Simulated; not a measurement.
# V2O5: the cell at several levels of theory, part 2 of 3

Plane waves. The steps go on from the part before.

### 3 Relaxing with r2SCAN+rVV10

Start: the result of step 2.

Input file input.yaml:

```yaml
crystal:
  lattice:
    - [3.5451622222, 0.0, 0.0]
    - [0.0, 11.5949766449, 0.0]
    - [0.0, 0.0, 4.4014875755]
  atoms:
    - { symbol: V, position: [0.0, 0.8521360357, 0.1126821953] }
    - { symbol: V, position: [0.0, 0.1478639643, 0.1126821953] }
    - { symbol: V, position: [0.5, 0.3521360357, 0.8873178047] }
    - { symbol: V, position: [0.5, 0.6478639643, 0.8873178047] }
    - { symbol: O, position: [0.0, 0.8551983565, 0.4725057775] }
    - { symbol: O, position: [0.0, 0.1448016435, 0.4725057775] }
    - { symbol: O, position: [0.5, 0.3551983565, 0.5274942225] }
    - { symbol: O, position: [0.5, 0.6448016435, 0.5274942225] }
    - { symbol: O, position: [0.0, 0.6811694768, 0.996143407] }
    - { symbol: O, position: [0.0, 0.3188305232, 0.996143407] }
    - { symbol: O, position: [0.5, 0.1811694768, 0.003856593] }
    - { symbol: O, position: [0.5, 0.8188305232, 0.003856593] }
    - { symbol: O, position: [0.0, 0.0, 1.0033790309] }
    - { symbol: O, position: [0.5, 0.5, -0.0033790309] }
kpoints:
  mp_grid: { grid: [6, 2, 6] }
hamiltonian:
  xc: r2scan
  dispersion: rvv10
scf:
  occupations: { method: fermi_dirac, width: 0.02 }
relax:
  f_tol: 0.005
  cell: {}
```

Run with:

```console
$ dft run input.yaml --threads 8 --pin off --max-ram 20275MiB --backend cpu --events-out ev --progress --plain --runs-dir out
```

Output:

```text
Warning: RAYON_NUM_THREADS=8 ignored (pool sized by the plan → 8); use --threads N
Engine: dft, aarch64-unknown-linux-gnu
Pseudopotentials: kind: paw
Pseudopotential: V, paw, valence charge 13, recommended cutoff 500 eV (meta_gga), V.paw
Pseudopotential: O, paw, valence charge 6, recommended cutoff 500 eV (meta_gga), O.paw
Functional definition: r2SCAN+rVV10
  parameter k0 = 0.174
  parameter k1 = 0.065
  parameter a1 = 4.9479
  exchange = r2scan_x(k0 = k0, k1 = k1, a1 = a1)
  correlation = r2scan_c + rvv10(11.95, 0.0093)
Crystal: 14 atoms, lattice volume = 180.928 Å³
Basis set: ecut = 500 eV, 4607 PW (Γ), exchange–correlation on 120×384×144 points (64 copies of the dense FFT grid, shifted against one another)
Bands: 70, of which v1, the nominal top of the filled ones, is band 56 counted from 1 (55 counted from 0)
Symmetry: 8 space group operations
Space group: Pmmn (ITA 59), of the structure as read, at distance tolerance 5.7e-5 Å
k-points: 32 of 72
Non-local potential: V, projectors of the file, l = 0: 3, l = 1: 2, l = 2: 3, l = 3: 1
Non-local potential: O, projectors of the file, l = 0: 2, l = 1: 2, l = 2: 1
PAW form: soft (Blöchl's): semilocal exchange-correlation on the pseudo side does not see the compensation charge
rVV10 density: all electrons in the spheres
PAW frozen core: V, regenerated for the run's functional (the file was generated under x = pbe(κ = 0.804, μ = 0.2195149727645171), c = pbe(β = 0.06672455060314922))
PAW frozen core: O, regenerated for the run's functional (the file was generated under x = pbe(κ = 0.804, μ = 0.2195149727645171), c = pbe(β = 0.06672455060314922))
PAW one-centre angular grid: V, 590 points (default); XC on 160 Gauss nodes
PAW one-centre angular grid: O, 302 points (default); XC on 160 Gauss nodes
Initial density: superposition of atomic densities (neutral atoms: chi_scale 0, normalization atom), corrected by the library's trained network
Initial wavefunctions: pseudopotential atomic-orbital guess
Functional: x = r2scan, c = r2scan + rvv10(b = 11.95, C = 0.0093); τ floored in thin density (d = 2e-4 eV/Å³)
SCF iter   1: F=—  HF=-17356.661260 eV  |F-HF|=—  |Δ(HF+E_count)|=         —  Δρ=3.78e-2  dr2=3.21e0  dr2_τ=1.05e0  ethr=1.77e-3  ⟨swp⟩=5.3  Hψ=7706  notcnv=0  defer=96
preconditioner: auto → Resta (q_TF=auto, 2.519 Å⁻¹)  ε∞=6.4  [insulator: Δε(μ)=2.736 eV  Ē_g=10.579 eV  σ=0.020 eV  W_gap=1.00  n_scr=48 (ndim 8)  ℏωp=24.7 eV  f_vac=0.165  D(μ)=0.00/eV (n_scr^D=0)  ε∞_Penn≈6.4]
SCF iter   2: F=—  HF=-17356.889255 eV  |F-HF|=—  |Δ(HF+E_count)|=   2.28e-1  Δρ=4.51e-2  dr2=3.50e0  dr2_τ=3.76e-1  ethr=1.77e-3  ⟨swp⟩=2.7  Hψ=4485  notcnv=0  defer=243
SCF iter   3: F=—  HF=-17356.494621 eV  |F-HF|=—  |Δ(HF+E_count)|=   3.95e-1  Δρ=6.47e-3  dr2=3.56e-2  dr2_τ=4.05e-3  ethr=1.77e-3  ⟨swp⟩=2.0  Hψ=3162  notcnv=0  defer=243
SCF iter   4: F=—  HF=-17356.499826 eV  |F-HF|=—  |Δ(HF+E_count)|=   5.21e-3  Δρ=5.91e-3  dr2=6.33e-2  dr2_τ=5.13e-3  ethr=3.18e-5  ⟨swp⟩=2.7  Hψ=3537  notcnv=0  defer=83
automatic band count: iteration 4 solves 65 bands in place of 70: the levels show a gap, and the empty bands left out lie too high to hold charge; the band table lists the bands solved (type scf.n_extra_bands for more)
SCF iter   5: F=—  HF=-17356.493725 eV  |F-HF|=—  |Δ(HF+E_count)|=   6.10e-3  Δρ=2.13e-3  dr2=8.11e-3  dr2_τ=5.04e-4  ethr=3.18e-5  ⟨swp⟩=2.1  Hψ=2991  notcnv=0  defer=90
SCF iter   6: F=—  HF=-17356.493166 eV  |F-HF|=—  |Δ(HF+E_count)|=   5.59e-4  Δρ=9.05e-4  dr2=2.05e-3  dr2_τ=8.39e-5  ethr=7.24e-6  ⟨swp⟩=2.0  Hψ=3278  notcnv=0  defer=94
SCF iter   7: F=—  HF=-17356.493022 eV  |F-HF|=—  |Δ(HF+E_count)|=   1.44e-4  Δρ=4.75e-4  dr2=5.41e-4  dr2_τ=1.88e-5  ethr=1.83e-6  ⟨swp⟩=2.0  Hψ=2244  notcnv=0  defer=94
SCF iter   8: F=—  HF=-17356.492967 eV  |F-HF|=—  |Δ(HF+E_count)|=   5.50e-5  Δρ=7.37e-5  dr2=1.47e-5  dr2_τ=7.07e-7  ethr=4.83e-7  ⟨swp⟩=2.0  Hψ=2778  notcnv=0  defer=94
SCF iter   9: F=—  HF=-17356.492802 eV  |F-HF|=—  |Δ(HF+E_count)|=   1.65e-4  Δρ=2.52e-5  dr2=1.75e-6  dr2_τ=4.23e-8  ethr=1.31e-8  ⟨swp⟩=2.0  Hψ=2754  notcnv=0  defer=94
SCF iter  10: F=-17356.492803 eV  HF=-17356.492803 eV  |F-HF|=7.30e-8  |Δ(HF+E_count)|=   6.73e-7  Δρ=5.97e-6  dr2=9.77e-8  dr2_τ=4.64e-9  ethr=8.93e-11  ⟨swp⟩=3.0  Hψ=8023  notcnv=0
SCF 1 converged in 10 iterations: F = -17356.492803 eV  dr2 = 9.77e-8
relax step   1: F+E_penalty+E_count = -17356.49280313 eV  Δ(F+E_penalty+E_count) = +0.000e0 eV  max|allowed force component| = 5.300e-1 eV/Å  Δτ_max = 0.0000 Å  P = -3.888 GPa  Ω = 180.928 Å³  (10 SCF iters, dr2 threshold 1.00e-7 eV, accepted)
Crystal: 14 atoms, lattice volume = 175.117 Å³
Basis set: ecut = 500 eV, 4421 PW (Γ), exchange–correlation on 120×384×144 points (64 copies of the dense FFT grid, shifted against one another)
rVV10 density: all electrons in the spheres
Initial density: handed on by an earlier stage of this run
Initial wavefunctions: those handed on with the density
iter 1 solved again at ethr=1.01e-4 eV; its pass at ethr=3.10e-3 eV (dr2=1.13e-1 eV) is discarded
SCF iter   1: F=—  HF=-17356.641315 eV  |F-HF|=—  |Δ(HF+E_count)|=         —  Δρ=9.62e-3  dr2=1.17e-1  dr2_τ=5.39e-1  ethr=1.01e-4  ⟨swp⟩=1.9  Hψ=9982  notcnv=0
automatic band count: iteration 1 solves 65 bands in place of 70: the levels show a gap, and the empty bands left out lie too high to hold charge; the band table lists the bands solved (type scf.n_extra_bands for more)
preconditioner: auto → Resta (q_TF=auto, 2.532 Å⁻¹)  ε∞=7.5  [insulator: Δε(μ)=2.187 eV  Ē_g=9.833 eV  σ=0.020 eV  W_gap=1.00  n_scr=48 (ndim 8)  ℏωp=25.1 eV  f_vac=0.150  D(μ)=0.00/eV (n_scr^D=0)  ε∞_Penn≈7.5]
SCF iter   2: F=—  HF=-17356.562914 eV  |F-HF|=—  |Δ(HF+E_count)|=   7.84e-2  Δρ=7.25e-3  dr2=8.57e-2  dr2_τ=1.15e-2  ethr=1.01e-4  ⟨swp⟩=3.2  Hψ=4194  notcnv=0
SCF iter   3: F=—  HF=-17356.554576 eV  |F-HF|=—  |Δ(HF+E_count)|=   8.34e-3  Δρ=3.09e-3  dr2=8.88e-3  dr2_τ=6.49e-4  ethr=7.65e-5  ⟨swp⟩=2.1  Hψ=3330  notcnv=0
SCF iter   4: F=—  HF=-17356.555008 eV  |F-HF|=—  |Δ(HF+E_count)|=   4.32e-4  Δρ=1.17e-3  dr2=2.21e-3  dr2_τ=2.79e-4  ethr=7.93e-6  ⟨swp⟩=2.0  Hψ=3469  notcnv=0
SCF iter   5: F=—  HF=-17356.554964 eV  |F-HF|=—  |Δ(HF+E_count)|=   4.32e-5  Δρ=3.93e-4  dr2=3.59e-4  dr2_τ=1.77e-5  ethr=1.97e-6  ⟨swp⟩=2.0  Hψ=3013  notcnv=0
SCF iter   6: F=—  HF=-17356.554857 eV  |F-HF|=—  |Δ(HF+E_count)|=   1.08e-4  Δρ=1.72e-4  dr2=8.06e-5  dr2_τ=4.60e-6  ethr=3.21e-7  ⟨swp⟩=2.1  Hψ=2930  notcnv=0
SCF iter   7: F=—  HF=-17356.554879 eV  |F-HF|=—  |Δ(HF+E_count)|=   2.23e-5  Δρ=5.78e-5  dr2=8.31e-6  dr2_τ=4.03e-7  ethr=7.20e-8  ⟨swp⟩=2.0  Hψ=2963  notcnv=0
SCF iter   8: F=—  HF=-17356.554886 eV  |F-HF|=—  |Δ(HF+E_count)|=   6.86e-6  Δρ=4.15e-5  dr2=3.41e-6  dr2_τ=2.96e-7  ethr=7.42e-9  ⟨swp⟩=2.0  Hψ=3260  notcnv=0
SCF iter   9: F=-17356.554886 eV  HF=-17356.554886 eV  |F-HF|=6.00e-7  |Δ(HF+E_count)|=   5.29e-7  Δρ=2.49e-5  dr2=1.03e-6  dr2_τ=1.01e-7  ethr=1.25e-9  ⟨swp⟩=3.0  Hψ=7485  notcnv=0
SCF 2 converged in 9 iterations: F = -17356.554886 eV  dr2 = 1.03e-6
relax step   2: F+E_penalty+E_count = -17356.55488562 eV  Δ(F+E_penalty+E_count) = -6.208e-2 eV  max|allowed force component| = 1.258e-1 eV/Å  Δτ_max = 0.0496 Å  P = -1.088 GPa  Ω = 175.117 Å³  energy of the carried Pulay correction = +3.797e-3 eV  (9 SCF iters, dr2 threshold 1.40e-6 eV, accepted)
Crystal: 14 atoms, lattice volume = 173.305 Å³
Basis set: ecut = 500 eV, 4403 PW (Γ), exchange–correlation on 120×384×144 points (64 copies of the dense FFT grid, shifted against one another)
rVV10 density: all electrons in the spheres
iter 1 solved again at ethr=4.00e-6 eV; its pass at ethr=3.10e-3 eV (dr2=4.48e-3 eV) is discarded
SCF iter   1: F=—  HF=-17356.551019 eV  |F-HF|=—  |Δ(HF+E_count)|=         —  Δρ=1.98e-3  dr2=4.88e-3  dr2_τ=2.84e-2  ethr=4.00e-6  ⟨swp⟩=2.1  Hψ=10198  notcnv=0
automatic band count: iteration 1 solves 65 bands in place of 70: the levels show a gap, and the empty bands left out lie too high to hold charge; the band table lists the bands solved (type scf.n_extra_bands for more)
preconditioner: auto → Resta (q_TF=auto, 2.537 Å⁻¹)  ε∞=7.6  [insulator: Δε(μ)=2.132 eV  Ē_g=9.839 eV  σ=0.020 eV  W_gap=1.00  n_scr=48 (ndim 8)  ℏωp=25.2 eV  f_vac=0.153  D(μ)=0.00/eV (n_scr^D=0)  ε∞_Penn≈7.6]
SCF iter   2: F=—  HF=-17356.564217 eV  |F-HF|=—  |Δ(HF+E_count)|=   1.32e-2  Δρ=1.29e-3  dr2=3.34e-3  dr2_τ=3.60e-4  ethr=4.00e-6  ⟨swp⟩=2.0  Hψ=4160  notcnv=0
SCF iter   3: F=—  HF=-17356.563942 eV  |F-HF|=—  |Δ(HF+E_count)|=   2.74e-4  Δρ=6.56e-4  dr2=5.88e-4  dr2_τ=5.43e-5  ethr=2.98e-6  ⟨swp⟩=2.0  Hψ=3327  notcnv=0
SCF iter   4: F=—  HF=-17356.563737 eV  |F-HF|=—  |Δ(HF+E_count)|=   2.05e-4  Δρ=2.35e-4  dr2=1.72e-4  dr2_τ=1.15e-5  ethr=5.25e-7  ⟨swp⟩=2.0  Hψ=3136  notcnv=0
SCF iter   5: F=—  HF=-17356.563727 eV  |F-HF|=—  |Δ(HF+E_count)|=   1.04e-5  Δρ=1.00e-4  dr2=2.82e-5  dr2_τ=1.50e-6  ethr=1.54e-7  ⟨swp⟩=2.1  Hψ=2822  notcnv=0
SCF iter   6: F=—  HF=-17356.563734 eV  |F-HF|=—  |Δ(HF+E_count)|=   7.01e-6  Δρ=7.18e-5  dr2=9.30e-6  dr2_τ=7.19e-7  ethr=2.52e-8  ⟨swp⟩=2.0  Hψ=3039  notcnv=0
SCF iter   7: F=—  HF=-17356.563735 eV  |F-HF|=—  |Δ(HF+E_count)|=   1.34e-6  Δρ=2.77e-5  dr2=1.70e-6  dr2_τ=1.28e-7  ethr=8.30e-9  ⟨swp⟩=2.0  Hψ=3179  notcnv=0
SCF iter   8: F=-17356.563736 eV  HF=-17356.563736 eV  |F-HF|=9.29e-8  |Δ(HF+E_count)|=   5.49e-7  Δρ=1.67e-5  dr2=4.86e-7  dr2_τ=6.26e-8  ethr=1.25e-9  ⟨swp⟩=4.0  Hψ=6745  notcnv=0
SCF 3 converged in 8 iterations: F = -17356.563736 eV  dr2 = 4.86e-7
relax step   3: F+E_penalty+E_count = -17356.56373555 eV  Δ(F+E_penalty+E_count) = -8.850e-3 eV  max|allowed force component| = 1.444e-1 eV/Å  Δτ_max = 0.0060 Å  P = +0.222 GPa  Ω = 173.305 Å³  energy of the carried Pulay correction = +5.006e-3 eV  (8 SCF iters, dr2 threshold 1.40e-6 eV, accepted)
[... 14 lines left out ...]
relax step   4: F+E_penalty+E_count = -17356.56848268 eV  Δ(F+E_penalty+E_count) = -4.747e-3 eV  max|allowed force component| = 2.523e-2 eV/Å  Δτ_max = 0.0124 Å  P = +0.029 GPa  Ω = 172.334 Å³  energy of the carried Pulay correction = +5.660e-3 eV  (7 SCF iters, dr2 threshold 1.30e-6 eV, accepted)
[... 15 lines left out ...]
relax step   5: F+E_penalty+E_count = -17356.56842965 eV  Δ(F+E_penalty+E_count) = +5.303e-5 eV  max|allowed force component| = 9.101e-3 eV/Å  Δτ_max = 0.0078 Å  P = -0.017 GPa  Ω = 172.860 Å³  energy of the carried Pulay correction = +5.306e-3 eV  (8 SCF iters, dr2 threshold 7.49e-8 eV, accepted)
[... 16 lines left out ...]
relax step   6: F+E_penalty+E_count = -17356.56880254 eV  Δ(F+E_penalty+E_count) = -3.729e-4 eV  max|allowed force component| = 2.376e-2 eV/Å  Δτ_max = 0.0053 Å  P = +0.003 GPa  Ω = 172.478 Å³  energy of the carried Pulay correction = +5.563e-3 eV  (9 SCF iters, dr2 threshold 2.12e-8 eV, accepted)
[... 13 lines left out ...]
relax step   7: F+E_penalty+E_count = -17356.56885942 eV  Δ(F+E_penalty+E_count) = -5.688e-5 eV  max|allowed force component| = 8.368e-3 eV/Å  Δτ_max = 0.0027 Å  P = +0.003 GPa  Ω = 172.524 Å³  energy of the carried Pulay correction = +5.532e-3 eV  (7 SCF iters, dr2 threshold 7.17e-8 eV, accepted)
[... 13 lines left out ...]
relax step   8: F+E_penalty+E_count = -17356.56885412 eV  Δ(F+E_penalty+E_count) = +5.295e-6 eV  max|allowed force component| = 1.645e-3 eV/Å  Δτ_max = 0.0018 Å  P = -0.003 GPa  Ω = 172.557 Å³  energy of the carried Pulay correction = +5.510e-3 eV  (7 SCF iters, dr2 threshold 4.38e-9 eV, accepted)
rVV10 density: all electrons in the spheres
Initial wavefunctions: pseudopotential atomic-orbital guess (no wavefunctions were taken with the density)
iter 1 solved again at ethr=4.66e-8 eV; its pass at ethr=3.10e-3 eV (dr2=5.22e-5 eV) is discarded
SCF iter   1: F=—  HF=-17356.562466 eV  |F-HF|=—  |Δ(HF+E_count)|=         —  Δρ=2.02e-4  dr2=6.62e-6  dr2_τ=3.97e-5  ethr=4.66e-8  ⟨swp⟩=3.7  Hψ=14065  notcnv=0
preconditioner: auto → Resta (q_TF=auto, 2.539 Å⁻¹)  ε∞=7.1  [insulator: Δε(μ)=2.050 eV  Ē_g=10.264 eV  σ=0.020 eV  W_gap=1.00  n_scr=48 (ndim 8)  ℏωp=25.3 eV  f_vac=0.155  D(μ)=0.00/eV (n_scr^D=0)  ε∞_Penn≈7.1]
SCF iter   2: F=—  HF=-17356.562729 eV  |F-HF|=—  |Δ(HF+E_count)|=   2.64e-4  Δρ=1.07e-4  dr2=2.36e-6  dr2_τ=4.04e-6  ethr=5.91e-9  ⟨swp⟩=2.8  Hψ=3573  notcnv=0
SCF iter   3: F=—  HF=-17356.562731 eV  |F-HF|=—  |Δ(HF+E_count)|=   1.92e-6  Δρ=3.83e-5  dr2=2.62e-6  dr2_τ=1.67e-7  ethr=2.10e-9  ⟨swp⟩=2.0  Hψ=3485  notcnv=0
SCF iter   4: F=—  HF=-17356.562731 eV  |F-HF|=—  |Δ(HF+E_count)|=   3.08e-7  Δρ=9.60e-6  dr2=1.00e-7  dr2_τ=2.69e-8  ethr=2.10e-9  ⟨swp⟩=2.0  Hψ=2808  notcnv=0
SCF iter   5: F=—  HF=-17356.562731 eV  |F-HF|=—  |Δ(HF+E_count)|=   1.00e-8  Δρ=2.62e-6  dr2=5.99e-9  dr2_τ=1.10e-9  ethr=8.94e-11  ⟨swp⟩=2.0  Hψ=2867  notcnv=0
SCF iter   6: F=—  HF=-17356.562731 eV  |F-HF|=—  |Δ(HF+E_count)|=   3.60e-9  Δρ=1.71e-6  dr2=4.47e-9  dr2_τ=4.40e-10  ethr=5.34e-12  ⟨swp⟩=2.0  Hψ=3386  notcnv=0
SCF iter   7: F=-17356.562731 eV  HF=-17356.562731 eV  |F-HF|=4.73e-11  |Δ(HF+E_count)|=  3.64e-10  Δρ=2.07e-7  dr2=6.83e-11  dr2_τ=9.00e-12  ethr=1.00e-12  ⟨swp⟩=3.1  Hψ=8709  notcnv=0
SCF 9 converged in 7 iterations: F = -17356.562731 eV  dr2 = 6.83e-11
relax step   9: F+E_penalty+E_count = -17356.56273107 eV  Δ(F+E_penalty+E_count) = +6.123e-3 eV  max|allowed force component| = 1.686e-3 eV/Å  Δτ_max = 0.0000 Å  P = +0.013 GPa  Ω = 172.557 Å³  stress off target by 2.15e-2 GPa  SCF on the basis re-selected at this cell (its energy is not comparable with the rows above)  (7 SCF iters)
basis re-selected at this cell: Δ(F+E_penalty+E_count) = +6.123e-3 eV, ΔP = +0.016 GPa vs the last step (what re-selecting the basis moved, of the pressure what is left beyond the Pulay correction that the steps carried, after the strain that the cell walked since its last selection, with what the two solves' SCF thresholds leave and, on support functions, any second-order correction that the steps lacked; it is no measure of the basis error at this ecutwfc). This SCF's stress stands 2.15e-2 GPa from its target on what of the cell is left free (relax.cell.stress_tol is 5.00e-2 GPa) and its largest allowed force component is 1.69e-3 eV/Å (relax.f_tol is 5.00e-3 eV/Å): within both
SCF converged after 7 iterations
Free energy (F): -17356.562731 eV
Harris-Foulkes:  -17356.562731 eV  (|F-HF|=4.73e-11)
Internal energy: -17356.562731 eV  (E = F + TS)
E sigma→0 (E₀):  -17356.562731 eV
Fermi energy:    5.384387 eV
--- Per-component energies (eV) ---
  E_band       = -1493.726951
  E_kinetic    = 3098.067162
  E_local      = -10922.966131  (includes V_loc(G=0)·N_el)
  E_nonlocal   = 265.759334
  E_hartree    = 4447.662657
  E_xc         = -1230.830775
  E_vxc        = -1789.009750  (∫ρ·V_xc dr)
  E_paw        = -6067.717306  (= ΣΔE_a)
  E_vpaw       = -1160.306062  (= ΣTr[D̂ρ^β])
  E_aug_tail   = 0.007924  (compensation charges beyond the density's cutoff)
  E_vtau       = 119.395155  (kinetic-family band-sum trace: ∫τ·v_τ [+ j·A + Jᵃ·Aᵃ] dr)
  E_ewald      = -6945.163062
  E_core_change = -1.382533  (= ΣΔE_core)
  E_smearing   = -0.000000  (= −TS)
  E_closure    = 0.000000  (closes the sum)
  Σ components = -17356.562731   (vs F -17356.562731, Δ=0.00e0)
--- Forces (eV/Å), atoms counted from 1 ---
  atom   1  V     -0.00000000    -0.00115313     0.00141149
  atom   2  V     -0.00000000     0.00115313     0.00141149
  atom   3  V      0.00000000    -0.00115313    -0.00141149
  atom   4  V      0.00000000     0.00115313    -0.00141149
  atom   5  O     -0.00000000     0.00145829    -0.00100906
  atom   6  O     -0.00000000    -0.00145829    -0.00100906
  atom   7  O      0.00000000     0.00145829     0.00100906
  atom   8  O      0.00000000    -0.00145829     0.00100906
  atom   9  O      0.00000000    -0.00168609     0.00035718
  atom  10  O      0.00000000     0.00168609     0.00035718
  atom  11  O     -0.00000000    -0.00168609    -0.00035718
  atom  12  O     -0.00000000     0.00168609    -0.00035718
  atom  13  O     -0.00000000     0.00000000    -0.00009468
  atom  14  O      0.00000000     0.00000000     0.00009468
  max |Σ_I F_I| component: 4.34e-19 eV/Å
--- Stress (GPa, compression-positive) ---
        0.009057       0.000000       0.000000
        0.000000       0.021547      -0.000000
        0.000000      -0.000000       0.008535
  P = ⅓ Tr σ = 0.0130 GPa (0.130 kbar)
--- Relaxed structure (8 steps of the walk, 8 accepted, 1 SCFs on fresh bases) ---
  F+E_penalty+E_count = -17356.56273107 eV   max|allowed force component| = 1.686e-3 eV/Å   (the final SCF, on the basis selected at the relaxed cell)
  cell:  # Å, volume = 172.5568 Å³
    - [3.535402066262421, 0.0, 0.0]
    - [0.0, 11.563682251225124, 0.0]
    - [0.0, 0.0, 4.220822225633011]
  atoms:
    - { symbol: V, position: [2.046303939715254e-37, 0.8518254058438907, 0.11184049604023201] }
    - { symbol: V, position: [-1.1368355220640302e-37, 0.1481745941561092, 0.11184049604023201] }
    - { symbol: V, position: [0.5, 0.3518254058438907, 0.8881595039597682] }
    - { symbol: V, position: [0.5, 0.6481745941561093, 0.8881595039597682] }
    - { symbol: O, position: [-1.1368355220640302e-37, 0.8531890078242611, 0.48538184245716626] }
    - { symbol: O, position: [-1.1368355220640302e-37, 0.14681099217573884, 0.48538184245716626] }
    - { symbol: O, position: [0.5, 0.3531890078242612, 0.514618157542834] }
    - { symbol: O, position: [0.5, 0.6468109921757388, 0.514618157542834] }
    - { symbol: O, position: [-1.1368355220640302e-37, 0.6813436149490724, 0.9961685148570071] }
    - { symbol: O, position: [3.1073504269750157e-37, 0.3186563850509277, 0.9961685148570071] }
    - { symbol: O, position: [0.5, 0.18134361494907233, 0.003831485142992882] }
    - { symbol: O, position: [0.5, 0.8186563850509276, 0.003831485142992882] }
    - { symbol: O, position: [-1.1368355220640302e-37, -1.3358028168940927e-21, 1.0064787797806367] }
    - { symbol: O, position: [0.5, 0.5, -0.006478779780636806] }
```

It took 75 s on 8 threads of Arm Neoverse V2, shared host; peak memory 1.6 GiB.

Ionic steps:

```
step  energy change (meV/atom)  largest force (eV/Å)  pressure (GPa)  volume (Å³/atom)
   1                       0.0                0.5300           -3.89            12.923
   2                      -4.4                0.1258           -1.09            12.508
   3                      -5.1                0.1444            0.22            12.379
   4                      -5.4                0.0252            0.03            12.310
   5                      -5.4                0.0091           -0.02            12.347
   6                      -5.4                0.0238            0.00            12.320
   7                      -5.4                0.0084            0.00            12.323
   8                      -5.4                0.0016            0.00            12.325
   9                      -5.0                0.0017            0.01            12.325
```

Step 9 solves the same cell on a plane-wave basis chosen anew, so the energy can jump there without a move.

The table lists every geometry solved, with passes on a fresh basis, whose energies don't compare exactly with the rows above.

|  | before | after | change |
| --- | --- | --- | --- |
| a (Å) | 3.545 | 3.535 | -0.28 % |
| b (Å) | 11.595 | 11.564 | -0.27 % |
| c (Å) | 4.401 | 4.221 | -4.10 % |
| volume (Å³/atom) | 12.923 | 12.325 | -4.63 % |
| shortest distance (Å) | 1.584 | 1.577 | -0.47 % |
| space group | Pmmn | Pmmn | same |

(Part 2 of 3 ends here.)
